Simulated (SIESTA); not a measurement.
## CoPd under changes of volume

One of the cells (13.473 Å³/atom); the others are scaled copies at fixed shape and fractional positions:

```
Pd Co
1.0
     1.34593    0.77707    4.29392
    -1.34593    0.77707    4.29392
     0.00000   -1.55415    4.29392
Pd Co
1 1
Direct
  0.50000 0.50000 0.50000
  0.00000 0.00000 0.00000
```

The cell comes from a database or a generator and needn't be the stable form of this composition.

```yaml
Program: SIESTA 5.4.2
Functional: PBEsol
Potentials_or_basis: PseudoDojo 0.4 standard (PBEsol files)
Basis: DZP (energy shift 0.003 Ry; two zetas on semicore shells)
Grid_cutoff: 800 Ry
Energy_shift: 0.003 Ry
k_mesh: 8 × 8 × 8
Occupations: fermi-dirac, width 0.05 eV
Spin: collinear spin, ferromagnetic start
Starting_moments: "[0.0, 2.0] μB"
```

```tsv
volume (Å³/atom)	energy over the lowest point (meV/atom)	pressure (GPa)	moment (μB per cell)
12.665	0.00	2.4	2.25
12.934	?	?	?
13.203	7.57	-6.5	2.26
13.473	21.68	-9.9	2.26
13.742	41.06	-12.9	2.27
14.012	65.40	-15.8	2.27
```

What does the run at 12.934 Å³/atom give?

Energy over the lowest point 0.07 meV/atom; pressure -2.1 GPa; moment 2.26 μB per cell.

Worked out: A Birch-Murnaghan fit of order 3 (a polynomial in V^(-2/3)) to the other rows has its minimum at 12.80 Å³/atom with B0 = V·E''(V) = 229 GPa and B' = 6.1 at fixed shape and positions, which overstates the stiffness. It gives 0.06 meV/atom at 12.934 Å³/atom, against the run's 0.07, and -dE/dV = -2.4 GPa, against -2.1. 

Energies are extrapolated to zero smearing.

Caveats: short orbitals over semicore shells can move pressures by several GPa; the basis of atomic orbitals isn't converged, which shifts pressures, moduli and gaps.

Timing: 6 timed runs behind this (PBEsol single point; inputs of 2 atoms) took 7.1 to 8.9 min of wall time each (median 7.9 min), on one thread of Arm Neoverse V1. Launch command of the longest: `siesta < CoPd.fdf > CoPd.out 2>&1`. The hosts were shared with other jobs.
